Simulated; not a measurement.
**The cluster NbH₃O₄: a spread of methods and bases**

Aim: run the cluster NbH₃O₄ under a spread of inputs, and see what each costs and gives.

Computed with an electronic-structure code, Gaussian basis. Level: the settings change from run to run.

1 further run of the same task is left out (it didn't finish). Runs told in other sessions of the task aren't counted.

**1. The molecule**

The structure was relaxed beforehand with PBE-D4/def2-SVP. Nb takes a core potential in def2 sets; no spin-orbit term is included.

8 atoms, charge 0, spin multiplicity 1.

Atoms are counted from 1 here; the program's logs count them from 0.

Bond lengths: Nb1–O2 1.712 Å, Nb1–O3 1.904 Å, Nb1–O4 1.964 Å, Nb1–O5 2.446 Å, Nb1–H6 1.793 Å, O3–H7 0.975 Å, O4–O5 1.477 Å, O5–H8 0.984 Å. Angles: O2–Nb1–O3 109.5°, O2–Nb1–O4 105.8°, O2–Nb1–O5 142.9°, O2–Nb1–H6 103.2°, O3–Nb1–O4 114.8°, O3–Nb1–O5 94.8°, O3–Nb1–H6 109.1°, O4–Nb1–O5 37.1°, O4–Nb1–H6 113.7°, O5–Nb1–H6 94.3°, Nb1–O3–H7 128.1°, Nb1–O4–O5 89.4°, Nb1–O5–O4 53.4°, Nb1–O5–H8 114.2°, O4–O5–H8 101.2°.

**2. CAM-B3LYP/def2-SVP**

This run has the search for lower states set to light.

The input, in.yaml:

```yaml
crystal:
  periodic: [false, false, false]
  atoms:
    - {symbol: Nb, position_ang: [-0.265831, 0.348860, 0.503640]}
    - {symbol: O, position_ang: [-1.166114, 1.765302, 0.843820]}
    - {symbol: O, position_ang: [-1.345526, -0.869487, -0.484720]}
    - {symbol: O, position_ang: [1.355534, 0.954506, -0.425607]}
    - {symbol: O, position_ang: [1.849134, -0.437505, -0.439628]}
    - {symbol: H, position_ang: [0.049141, -0.335461, 2.131200]}
    - {symbol: H, position_ang: [-2.285153, -0.780460, -0.728137]}
    - {symbol: H, position_ang: [1.808806, -0.645765, -1.400557]}
basis:
  gaussian: {orbitals: def2-SVP}
hamiltonian: {xc: {name: CAM-B3LYP}}
scf: {lower_state_search: light}
output: {forces: true}
```

Command:

```sh
$ dft run in.yaml --threads 4 --pin off --events-out ev --progress --plain --max-ram 3916MiB
```

Log:

```text
Functional definition: CAM-B3LYP
  name "CAM-B3LYP"
  cite "Yanai, Tew & Handy, Chem. Phys. Lett. 393, 51 (2004) doi:10.1016/j.cplett.2004.06.011"
  cite "Iikura, Tsuneda, Yanai & Hirao, J. Chem. Phys. 115, 3540 (2001) doi:10.1063/1.1383587"
  cite "Becke, Phys. Rev. A 38, 3098 (1988) doi:10.1103/PhysRevA.38.3098"
  cite "Lee, Yang & Parr, Phys. Rev. B 37, 785 (1988) doi:10.1103/PhysRevB.37.785"
  cite "Vosko, Wilk & Nusair, Can. J. Phys. 58, 1200 (1980) doi:10.1139/p80-159"
  parameter alpha = 0.19
  parameter beta = 0.46
  parameter omega = 0.33/bohr
  parameter ac = 0.81
  # Exact exchange under (alpha + beta erf(omega r))/r, Becke's under what is left of 1/r.
  exchange = (1 - alpha - beta)*b88_x + beta*b88_x_sr(omega) + alpha*exact_x + beta*exact_x_lr(omega)
  correlation = (1 - ac)*vwn5_c + ac*lyp_c
998 factors; integrals over basis functions are off by at most 1.3e-3 eV
269 factors; integrals over basis functions are off by at most 1.3e-5 eV
mean field evaluation 1: about -9764.6299 eV, gradient 8.5e1 eV
mean field evaluation 2: about -9662.3489 eV, gradient 2.4e2 eV
mean field evaluation 4: about -9777.6193 eV, gradient 1.9e1 eV
mean field evaluation 8: about -9778.4154 eV, gradient 1.4e0 eV
mean field evaluation 16: about -9778.4194 eV, gradient 3.8e-4 eV
mean field -9778.41938839 eV, -359.3502844726 hartree, gradient 5.0e-5 eV, S^2 0.000000; 0 other end points of the search recorded, 0 dependent functions left out
the calculation of the forces begins
reference -9778.41954032 eV, -359.3502900559 hartree; 24, 24 occupied and 78, 78 virtual orbitals, 998 factors
Total energy: -9778.41954032 eV, -359.3502900559 hartree
Atom 0 at    -0.265831     0.348860     0.503640 Å, force    -0.473077     0.792500    -0.007686 eV/Å
Atom 1 at    -1.166114     1.765302     0.843820 Å, force     0.652494    -1.113261    -0.253216 eV/Å
Atom 2 at    -1.345526    -0.869487    -0.484720 Å, force    -0.177094     0.445198     0.182031 eV/Å
Atom 3 at     1.355534     0.954506    -0.425607 Å, force    -0.011964    -0.817535     0.163272 eV/Å
Atom 4 at     1.849134    -0.437505    -0.439628 Å, force    -0.488957     0.644171    -0.502684 eV/Å
Atom 5 at     0.049141    -0.335461     2.131200 Å, force    -0.031057     0.072843    -0.188832 eV/Å
Atom 6 at    -2.285153    -0.780460    -0.728137 Å, force     0.438132    -0.102809     0.080175 eV/Å
Atom 7 at     1.808806    -0.645765    -1.400557 Å, force     0.091523     0.078894     0.526940 eV/Å
Dipole moment:    -0.119530    -0.507230    -0.613623 e Å
```

It took 1.6 s on 4 threads of Arm Neoverse V2, shared host.

Largest force 1.315 eV/Å, dipole 3.87 D.

**3. wB97X/def2-TZVP**

Options: density fitting with def2-universal-jkfit.

in.yaml: that of step 2 with these lines changed.

```diff
@@ -12,5 +12,5 @@
 basis:
-  gaussian: {orbitals: def2-SVP}
-hamiltonian: {xc: {name: CAM-B3LYP}}
-scf: {lower_state_search: light}
+  gaussian: {orbitals: def2-TZVP, fitting: {mean_field: def2-universal-jkfit}}
+hamiltonian: {xc: {name: wB97X}}
+scf: {omitted_lower_state_checks: [starts]}
 output: {forces: true}
```

Launched as before.

Log:

```text
Functional definition: wB97X
  name "wB97X"
  cite "Chai & Head-Gordon, J. Chem. Phys. 128, 084106 (2008) doi:10.1063/1.2834918"
  cite "Becke, J. Chem. Phys. 107, 8554 (1997) doi:10.1063/1.475007"
  parameter omega = 0.3/bohr
  parameter cx = 0.157706
  parameter cx1 = 0.726479
  parameter cx2 = 1.04760
  parameter cx3 = -5.70635
  parameter cx4 = 13.2794
  parameter css1 = -4.33879
  parameter css2 = 18.2308
  parameter css3 = -31.7430
  parameter css4 = 17.2901
  parameter cos1 = 2.37031
  parameter cos2 = -11.3995
  parameter cos3 = 6.58405
  parameter cos4 = -3.78132
  # The coefficients of nought are those of the uniform gas.
  exchange = spin_sum(e_x_unif_sr(omega)*poly(b97_u_x, 1 - cx, cx1, cx2, cx3, cx4)) + cx*exact_x_sr(omega)
      + exact_x_lr(omega)
  correlation = spin_sum(e_c_pw_same_spin*poly(b97_u_same, 1, css1, css2, css3, css4))
      + integral(e_c_pw_opposite_spin*poly(b97_u_opposite, 1, cos1, cos2, cos3, cos4))
these checks for a lower state are left out or cut short: starts
617 factors; integrals over basis functions are off by at most 9.3e-1 eV
617 factors; integrals over basis functions are off by at most 6.5e-6 eV
mean field evaluation 1: about -9775.5828 eV, gradient 9.2e1 eV
mean field evaluation 2: about -9703.5975 eV, gradient 2.3e2 eV
mean field evaluation 4: about -9789.8059 eV, gradient 1.6e1 eV
mean field evaluation 8: about -9790.2106 eV, gradient 1.1e-1 eV
mean field evaluation 16: about -9790.2209 eV, gradient 2.5e-4 eV
mean field -9790.22094247 eV, -359.7839835856 hartree, gradient 3.3e-5 eV, S^2 0.000000; 0 other end points of the search recorded, 0 dependent functions left out
the calculation of the forces begins
reference -9790.22089193 eV, -359.7839817283 hartree; 24, 24 occupied and 158, 158 virtual orbitals, 617 factors
Total energy: -9790.22089193 eV, -359.7839817283 hartree
Atom 0 at    -0.265831     0.348860     0.503640 Å, force    -0.603043     1.081110     0.172190 eV/Å
Atom 1 at    -1.166114     1.765302     0.843820 Å, force     0.785783    -1.274967    -0.299590 eV/Å
Atom 2 at    -1.345526    -0.869487    -0.484720 Å, force    -0.593471     0.311589    -0.036186 eV/Å
Atom 3 at     1.355534     0.954506    -0.425607 Å, force     0.092905    -0.873489     0.113871 eV/Å
Atom 4 at     1.849134    -0.437505    -0.439628 Å, force    -0.536191     0.662454    -0.758552 eV/Å
Atom 5 at     0.049141    -0.335461     2.131200 Å, force    -0.010266     0.058576    -0.189823 eV/Å
Atom 6 at    -2.285153    -0.780460    -0.728137 Å, force     0.792381    -0.114293     0.184743 eV/Å
Atom 7 at     1.808806    -0.645765    -1.400557 Å, force     0.071901     0.149020     0.813346 eV/Å
Dipole moment:    -0.096736    -0.490729    -0.582842 e Å
Checks for a lower state left out: starts
```

Run time: 5 s. Hardware: 4 threads of Arm Neoverse V2, shared host.

Largest force 1.527 eV/Å, dipole 3.69 D.

**4. wB97X/def2-SVP**

in.yaml: that of step 3 with these lines changed.

```diff
@@ -12,5 +12,3 @@
 basis:
-  gaussian: {orbitals: def2-TZVP, fitting: {mean_field: def2-universal-jkfit}}
+  gaussian: {orbitals: def2-SVP}
 hamiltonian: {xc: {name: wB97X}}
-scf: {omitted_lower_state_checks: [starts]}
-output: {forces: true}
```

Same command.

Log:

```text
Functional definition: wB97X
  name "wB97X"
  cite "Chai & Head-Gordon, J. Chem. Phys. 128, 084106 (2008) doi:10.1063/1.2834918"
  cite "Becke, J. Chem. Phys. 107, 8554 (1997) doi:10.1063/1.475007"
  parameter omega = 0.3/bohr
  parameter cx = 0.157706
  parameter cx1 = 0.726479
  parameter cx2 = 1.04760
  parameter cx3 = -5.70635
  parameter cx4 = 13.2794
  parameter css1 = -4.33879
  parameter css2 = 18.2308
  parameter css3 = -31.7430
  parameter css4 = 17.2901
  parameter cos1 = 2.37031
  parameter cos2 = -11.3995
  parameter cos3 = 6.58405
  parameter cos4 = -3.78132
  # The coefficients of nought are those of the uniform gas.
  exchange = spin_sum(e_x_unif_sr(omega)*poly(b97_u_x, 1 - cx, cx1, cx2, cx3, cx4)) + cx*exact_x_sr(omega)
      + exact_x_lr(omega)
  correlation = spin_sum(e_c_pw_same_spin*poly(b97_u_same, 1, css1, css2, css3, css4))
      + integral(e_c_pw_opposite_spin*poly(b97_u_opposite, 1, cos1, cos2, cos3, cos4))
1063 factors; their error is unknown
236 factors; integrals over basis functions are off by at most 7.6e-6 eV
mean field evaluation 1: about -9766.4796 eV, gradient 8.2e1 eV
mean field evaluation 2: about -9701.8574 eV, gradient 2.1e2 eV
mean field evaluation 4: about -9779.4556 eV, gradient 1.3e1 eV
mean field evaluation 8: about -9779.7770 eV, gradient 2.9e-1 eV
mean field evaluation 16: about -9779.7819 eV, gradient 8.5e-4 eV
mean field -9779.78194473 eV, -359.4003574944 hartree, gradient 2.1e-5 eV, S^2 0.000000; 0 other end points of the search recorded, 0 dependent functions left out
reference -9779.78188262 eV, -359.4003552121 hartree; 24, 24 occupied and 78, 78 virtual orbitals, 1063 factors
Total energy: -9779.78188262 eV, -359.4003552121 hartree
```

Run time: 3 s. Hardware: 4 threads of Arm Neoverse V2, shared host.

**5. wPBEh/def2-TZVP**

Set apart from the defaults: a grid of angular degree 23.

in.yaml: that of step 4 with these lines changed.

```diff
@@ -12,3 +12,4 @@
 basis:
-  gaussian: {orbitals: def2-SVP}
-hamiltonian: {xc: {name: wB97X}}
+  gaussian: {orbitals: def2-TZVP, final_grid: {core_spheres: 8, valence_spheres: 7, degree: 23}}
+hamiltonian: {xc: {name: wPBEh}}
+scf: {omitted_lower_state_checks: [starts]}
```

Launched as before.

Log:

```text
Functional definition: wPBEh
  name "wPBEh"
  cite "Heyd, Scuseria & Ernzerhof, J. Chem. Phys. 118, 8207 (2003) doi:10.1063/1.1564060"
  cite "Krukau, Vydrov, Izmaylov & Scuseria, J. Chem. Phys. 125, 224106 (2006) doi:10.1063/1.2404663"
  cite "Heyd & Scuseria, J. Chem. Phys. 120, 7274 (2004) doi:10.1063/1.1668634"
  cite "Ernzerhof & Perdew, J. Chem. Phys. 109, 3313 (1998) doi:10.1063/1.476928"
  cite "Perdew, Burke & Ernzerhof, Phys. Rev. Lett. 77, 3865 (1996) doi:10.1103/PhysRevLett.77.3865"
  parent pbe
  parameter a = 0.25
  parameter omega = 0.11/bohr
  exchange = wpbe_x - a*pbe_x_sr(omega) + a*exact_x_sr(omega)
  correlation = pbe_c
these checks for a lower state are left out or cut short: starts
1107 factors; their error is unknown
90 factors; integrals over basis functions are off by at most 2.0e-6 eV
mean field evaluation 1: about -9769.5723 eV, gradient 9.5e1 eV
mean field evaluation 2: about -9577.4708 eV, gradient 3.1e2 eV
mean field evaluation 4: about -9781.8308 eV, gradient 3.8e1 eV
mean field evaluation 8: about -9784.3213 eV, gradient 9.0e-1 eV
mean field evaluation 16: about -9784.3576 eV, gradient 4.5e-4 eV
mean field -9784.35760429 eV, -359.5685098818 hartree, gradient 4.2e-5 eV, S^2 0.000000; 0 other end points of the search recorded, 0 dependent functions left out
reference -9784.35767076 eV, -359.5685123244 hartree; 24, 24 occupied and 158, 158 virtual orbitals, 1107 factors
Total energy: -9784.35767076 eV, -359.5685123244 hartree
Checks for a lower state left out: starts
```

Wall time 1.5 s (4 threads of Arm Neoverse V2, shared host).

**6. The runs in one table**

| level | charge | multiplicity | geometry | functions | energy (eV) | time |
| --- | --- | --- | --- | --- | --- | --- |
| CAM-B3LYP/def2-SVP | 0 | 1 | relaxed | 102 | -9778.420 | 1.6 s |
| wB97X/def2-TZVP | 0 | 1 | relaxed | 182 | -9790.221 | 5 s |
| wB97X/def2-SVP | 0 | 1 | relaxed | 102 | -9779.782 | 3 s |
| wPBEh/def2-TZVP | 0 | 1 | relaxed | 182 | -9784.358 | 1.5 s |

**7. Results**

| quantity | value |
| --- | --- |
| runs | 4 |
| quickest | wPBEh/def2-TZVP, 1.5 s |
| slowest | wB97X/def2-TZVP, 5 s |
| spread of total energies, same state and geometry | 11.8 eV |
| dipole, same state and geometry | 3.69 to 3.87 D |

**Reading.** Run time spans a factor of 3, from wPBEh/def2-TZVP to wB97X/def2-TZVP. The jobs differ in tasks and options as well as level. Total energies at one charge and spin differ by 12 eV between levels, so only differences within one level mean anything. At the PBE-D4/def2-SVP geometry and in the same state, the sound runs without point charges leave forces up to 1.53 eV/Å (wB97X/def2-TZVP).
